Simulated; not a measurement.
**GeAsH3 (triplet): correlated methods under varied settings**

What do other methods and options give for GeAsH3 (triplet) at this geometry, and how long do they take?

Computed with an electronic-structure code, Gaussian basis. Level: the settings change from run to run.

24 further runs of the same task are left out: 11 that didn't finish, 13 set aside as unsound or not needed.

### 1 What is computed

The geometry is a PBE0/def2-TZVP stationary point (not a proven minimum). No spin-orbit coupling is included. The filled d shell of Ge, As may be among the frozen orbitals whatever the setting's name suggests; the logs give the count.

5 atoms, charge 0, spin multiplicity 3.

Atoms are counted from 1 here; the program's logs count them from 0.

Bond lengths: Ge1–As2 2.414 Å, Ge1–H3 1.557 Å, As2–H4 1.522 Å, As2–H5 1.522 Å. Angles: As2–Ge1–H3 114.2°, Ge1–As2–H4 97.6°, Ge1–As2–H5 97.6°, H4–As2–H5 92.8°.

As a file:

```
Ge    0.00000    0.06463    1.23015
As    0.00000   -0.07042   -1.18017
H     0.00000   -1.31777    1.94608
H     1.10175    0.94713   -1.43821
H    -1.10175    0.94713   -1.43821
```

### 2 CCSD on UHF/cc-pVDZ

in.yaml

```yaml
crystal:
  periodic: [false, false, false]
  atoms:
    - {symbol: Ge, position_ang: [0.000000, 0.064628, 1.230152]}
    - {symbol: As, position_ang: [0.000000, -0.070415, -1.180173]}
    - {symbol: H, position_ang: [0.000000, -1.317769, 1.946080]}
    - {symbol: H, position_ang: [1.101747, 0.947133, -1.438211]}
    - {symbol: H, position_ang: [-1.101747, 0.947133, -1.438211]}
basis:
  gaussian: {orbitals: cc-pVDZ}
magnetization: {spin_polarized: true, initial_magnetization: 2}
correlation: {method: ccsd, electrons: outside_noble_gas}
scf: {omitted_lower_state_checks: [cluster_reference]}
```

Launch:

```bash
> dft run in.yaml --threads 1 --pin off --events-out ev --progress --plain --max-ram 2393MiB
```

The program printed:

```text
Functional definition: HF
  name "HF"
  cite "Fock, Z. Phys. 61, 126 (1930) doi:10.1007/BF01340294"
  parent pbe
  exchange = exact_x
  correlation = 0
these checks for a lower state are left out or cut short: cluster_reference
786 factors; integrals over basis functions are off by at most 1.2e-3 eV
mean field evaluation 1: about -117312.7366 eV, gradient 7.8e0 eV
mean field evaluation 2: about -117312.7397 eV, gradient 7.8e0 eV
mean field evaluation 4: about -117313.7683 eV, gradient 1.1e0 eV
mean field evaluation 8: about -117313.8221 eV, gradient 9.2e-2 eV
mean field -117313.82280992 eV, -4311.2034700996 hartree, gradient 9.1e-6 eV, S^2 2.017799; 0 other end points of the search recorded, 0 dependent functions left out
28 core orbitals not correlated: weight in the atoms' cores, before any rotation towards them, 1.000 or more for the frozen orbitals, at most 0.000 for the correlated occupied ones
reference -117313.82280992 eV, -4311.2034700996 hartree; 7, 5 occupied and 34, 36 virtual orbitals, 786 factors
second order -4.77307605 eV of doubles, -0.00000000 eV of singles
cycle   1  -5.50122850 eV  change   -7.3e-1 eV  update   7.3e-2
cycle   2  -5.78536190 eV  change   -2.8e-1 eV  update   2.9e-2
cycle   3  -5.81012778 eV  change   -2.5e-2 eV  update   1.1e-2
cycle   4  -5.80865201 eV  change    1.5e-3 eV  update   5.3e-3
cycle   5  -5.80898356 eV  change   -3.3e-4 eV  update   2.7e-3
cycle   6  -5.80910487 eV  change   -1.2e-4 eV  update   1.1e-3
cycle   7  -5.80943111 eV  change   -3.3e-4 eV  update   4.9e-4
cycle   8  -5.80948941 eV  change   -5.8e-5 eV  update   1.8e-4
cycle   9  -5.80943957 eV  change    5.0e-5 eV  update   6.7e-5
cycle  10  -5.80945481 eV  change   -1.5e-5 eV  update   3.0e-5
cycle  11  -5.80945549 eV  change   -6.8e-7 eV  update   1.5e-5
cycle  12  -5.80945693 eV  change   -1.4e-6 eV  update   6.2e-6
Total energy: -117319.63226686 eV, -4311.4169637041 hartree
Checks for a lower state left out: cluster_reference
```

Wall time 3 s (1 thread of Arm Neoverse V1, shared host).

From the report: ⟨S²⟩ of the determinant 2.018 (pure triplet: 2.00); correlation -5.8095 eV; T1 0.019; largest double amplitude 0.05.

### 3 MRCISD+Q(relaxed)(8,6)/STO-3G

in.yaml: that of step 2 with these lines changed.

```diff
@@ -9,5 +9,5 @@
 basis:
-  gaussian: {orbitals: cc-pVDZ}
-magnetization: {spin_polarized: true, initial_magnetization: 2}
-correlation: {method: ccsd, electrons: outside_noble_gas}
-scf: {omitted_lower_state_checks: [cluster_reference]}
+  gaussian: {orbitals: STO-3G}
+magnetization: {spin_polarized: false, initial_magnetization: 2}
+correlation: {method: fic_mrcisd_q_relaxed, electrons: outside_noble_gas, active_space: {window: {electrons: 8, orbitals: 6}}}
+accuracy: high
```

Launched as before.

The program printed:

```text
Functional definition: HF
  name "HF"
  cite "Fock, Z. Phys. 61, 126 (1930) doi:10.1007/BF01340294"
  parent pbe
  exchange = exact_x
  correlation = 0
530 factors; integrals over basis functions are off by at most 5.8e-9 eV
mean field evaluation 1: about -115993.7360 eV, gradient 6.1e0 eV
mean field evaluation 2: about -115993.7711 eV, gradient 6.1e0 eV
mean field evaluation 4: about -115994.4698 eV, gradient 7.5e-1 eV
mean field evaluation 8: about -115994.4847 eV, gradient 3.0e-5 eV
mean field -115994.48473423 eV, -4262.7186900973 hartree, gradient 4.0e-8 eV, S^2 2.000000; 0 other end points of the search recorded, 0 dependent functions left out
reference -115994.48473423 eV, -4262.7186900973 hartree; 35, 33 occupied and 4, 6 virtual orbitals, 530 factors
state -115995.00929905 eV, -4262.7379674987 hartree
contracted CI cycle   1: correlation -0.00000000 eV, -0.0000000000 hartree, residual 6.82e0 eV
contracted CI cycle   2: correlation -1.42441939 eV, -0.0523464470 hartree, residual 1.49e0 eV
contracted CI cycle   3: correlation -1.49644734 eV, -0.0549934255 hartree, residual 4.54e-1 eV
contracted CI cycle   4: correlation -1.50274707 eV, -0.0552249361 hartree, residual 1.69e-1 eV
contracted CI cycle   5: correlation -1.50374566 eV, -0.0552616339 hartree, residual 6.10e-2 eV
contracted CI cycle   6: correlation -1.50389083 eV, -0.0552669687 hartree, residual 2.62e-2 eV
contracted CI cycle   7: correlation -1.50391748 eV, -0.0552679481 hartree, residual 1.11e-2 eV
contracted CI cycle   8: correlation -1.50392209 eV, -0.0552681174 hartree, residual 4.70e-3 eV
contracted CI cycle   9: correlation -1.50392286 eV, -0.0552681456 hartree, residual 1.75e-3 eV
contracted CI cycle  10: correlation -1.50392297 eV, -0.0552681496 hartree, residual 7.26e-4 eV
contracted CI cycle  11: correlation -1.50392299 eV, -0.0552681503 hartree, residual 2.80e-4 eV
contracted CI cycle  12: correlation -1.50392299 eV, -0.0552681504 hartree, residual 1.10e-4 eV
contracted CI cycle  13: correlation -1.50392299 eV, -0.0552681504 hartree, residual 4.48e-5 eV
contracted CI cycle  14: correlation -1.50392299 eV, -0.0552681504 hartree, residual 1.65e-5 eV
contracted CI cycle  15: correlation -1.50392299 eV, -0.0552681504 hartree, residual 6.07e-6 eV
state -115995.00929905 eV, -4262.7379674987 hartree; corrected -115996.59404936 eV, -4262.7962059986 hartree
state -115994.99470621 eV, -4262.7374312220 hartree
contracted CI cycle   1: correlation -0.00000000 eV, -0.0000000000 hartree, residual 6.92e0 eV
contracted CI cycle   2: correlation -1.44165378 eV, -0.0529797992 hartree, residual 1.46e0 eV
contracted CI cycle   3: correlation -1.50840480 eV, -0.0554328539 hartree, residual 4.71e-1 eV
contracted CI cycle   4: correlation -1.51533753 eV, -0.0556876270 hartree, residual 1.70e-1 eV
contracted CI cycle   5: correlation -1.51630269 eV, -0.0557230960 hartree, residual 5.13e-2 eV
contracted CI cycle   6: correlation -1.51638877 eV, -0.0557262595 hartree, residual 1.46e-2 eV
contracted CI cycle   7: correlation -1.51639589 eV, -0.0557265209 hartree, residual 4.90e-3 eV
contracted CI cycle   8: correlation -1.51639681 eV, -0.0557265548 hartree, residual 1.75e-3 eV
contracted CI cycle   9: correlation -1.51639692 eV, -0.0557265590 hartree, residual 5.51e-4 eV
contracted CI cycle  10: correlation -1.51639693 eV, -0.0557265595 hartree, residual 2.00e-4 eV
contracted CI cycle  11: correlation -1.51639694 eV, -0.0557265596 hartree, residual 6.42e-5 eV
contracted CI cycle  12: correlation -1.51639694 eV, -0.0557265596 hartree, residual 1.89e-5 eV
contracted CI cycle  13: correlation -1.51639694 eV, -0.0557265596 hartree, residual 5.42e-6 eV
state -115994.99470621 eV, -4262.7374312220 hartree; corrected -115996.59145488 eV, -4262.7961106531 hartree
state -115995.00929905 eV, -4262.7379674987 hartree; corrected -115996.59404936 eV, -4262.7962059986 hartree
state -115994.84940781 eV, -4262.7320916041 hartree
contracted CI cycle   1: correlation -0.00000000 eV, -0.0000000000 hartree, residual 7.39e0 eV
contracted CI cycle   2: correlation -1.58417024 eV, -0.0582171824 hartree, residual 1.61e0 eV
contracted CI cycle   3: correlation -1.65583273 eV, -0.0608507306 hartree, residual 3.75e-1 eV
contracted CI cycle   4: correlation -1.65996975 eV, -0.0610027633 hartree, residual 1.20e-1 eV
contracted CI cycle   5: correlation -1.66042241 eV, -0.0610193982 hartree, residual 4.10e-2 eV
contracted CI cycle   6: correlation -1.66047283 eV, -0.0610212508 hartree, residual 1.56e-2 eV
contracted CI cycle   7: correlation -1.66048077 eV, -0.0610215429 hartree, residual 5.61e-3 eV
contracted CI cycle   8: correlation -1.66048186 eV, -0.0610215827 hartree, residual 1.63e-3 eV
contracted CI cycle   9: correlation -1.66048194 eV, -0.0610215859 hartree, residual 4.54e-4 eV
contracted CI cycle  10: correlation -1.66048195 eV, -0.0610215862 hartree, residual 1.66e-4 eV
contracted CI cycle  11: correlation -1.66048195 eV, -0.0610215863 hartree, residual 6.43e-5 eV
contracted CI cycle  12: correlation -1.66048195 eV, -0.0610215863 hartree, residual 2.13e-5 eV
contracted CI cycle  13: correlation -1.66048195 eV, -0.0610215863 hartree, residual 6.62e-6 eV
state -115994.84940781 eV, -4262.7320916041 hartree; corrected -115996.59920002 eV, -4262.7963952817 hartree
state -115994.84940781 eV, -4262.7320916041 hartree; corrected -115996.59920002 eV, -4262.7963952817 hartree
WARN: the results are in doubt because another end's mean lies 0.160 eV lower, and its corrected mean 0.005 eV higher
Total energy: -115996.59920002 eV, -4262.7963952817 hartree
In doubt: another end's mean lies 0.160 eV lower, and its corrected mean 0.005 eV higher
```

Wall time 7.5 s (1 thread of Arm Neoverse V1, shared host).

From the report: 100 determinants; active occupations 2.00, 2.00, 1.98, 1.00, 1.00, 0.03. The program marks this result as in doubt; its last lines say why.

### 4 NEVPT2(6,4)/cc-pVDZ

in.yaml: that of step 3 with these lines changed.

```diff
@@ -9,5 +9,5 @@
 basis:
-  gaussian: {orbitals: STO-3G}
+  gaussian: {orbitals: cc-pVDZ, fitting: {mean_field: def2-universal-jkfit}}
 magnetization: {spin_polarized: false, initial_magnetization: 2}
-correlation: {method: fic_mrcisd_q_relaxed, electrons: outside_noble_gas, active_space: {window: {electrons: 8, orbitals: 6}}}
-accuracy: high
+correlation: {method: sc_nevpt2, electrons: outside_noble_gas, active_space: {window: {electrons: 6, orbitals: 4}}}
+output: {forces: true}
```

Launched as before.

The program printed:

```text
Functional definition: HF
  name "HF"
  cite "Fock, Z. Phys. 61, 126 (1930) doi:10.1007/BF01340294"
  parent pbe
  exchange = exact_x
  correlation = 0
586 factors; integrals over basis functions are off by at most 3.9e-1 eV
mean field evaluation 1: about -117312.7531 eV, gradient 9.4e0 eV
mean field evaluation 2: about -117313.5217 eV, gradient 3.1e0 eV
mean field evaluation 4: about -117313.7090 eV, gradient 6.6e-1 eV
mean field evaluation 8: about -117313.7229 eV, gradient 2.6e-6 eV
mean field -117313.72292832 eV, -4311.1997995184 hartree, gradient 2.6e-6 eV, S^2 2.000000; 0 other end points of the search recorded, 0 dependent functions left out
reference -117313.72292832 eV, -4311.1997995184 hartree; 35, 33 occupied and 34, 36 virtual orbitals, 586 factors
state -117313.72448340 eV, -4311.1998566663 hartree
state -117313.72448340 eV, -4311.1998566663 hartree; corrected -117318.41770478 eV, -4311.3723293712 hartree
WARN: 2 active orbitals are nearly empty or full. The corrections depend on them more than the energy does, and are more stable in an active space without them
the calculation of the forces begins
Total energy: -117318.41770478 eV, -4311.3723293712 hartree
Atom 0 at     0.000000     0.064628     1.230152 Å, force    -0.000000    -0.053767     0.292756 eV/Å
Atom 1 at     0.000000    -0.070415    -1.180173 Å, force    -0.000000     0.093787    -0.373940 eV/Å
Atom 2 at     0.000000    -1.317769     1.946080 Å, force    -0.000000     0.076954    -0.008398 eV/Å
Atom 3 at     1.101747     0.947133    -1.438211 Å, force    -0.024508    -0.058487     0.044791 eV/Å
Atom 4 at    -1.101747     0.947133    -1.438211 Å, force     0.024508    -0.058487     0.044791 eV/Å
Dipole moment:    -0.000000     0.103478    -0.102523 e Å
```

It took 11 s on 1 thread of Arm Neoverse V1, shared host.

From the report: 8 determinants; active occupations 2.00, 2.00, 1.00, 1.00. 

(Continued in part 2 of 2.)
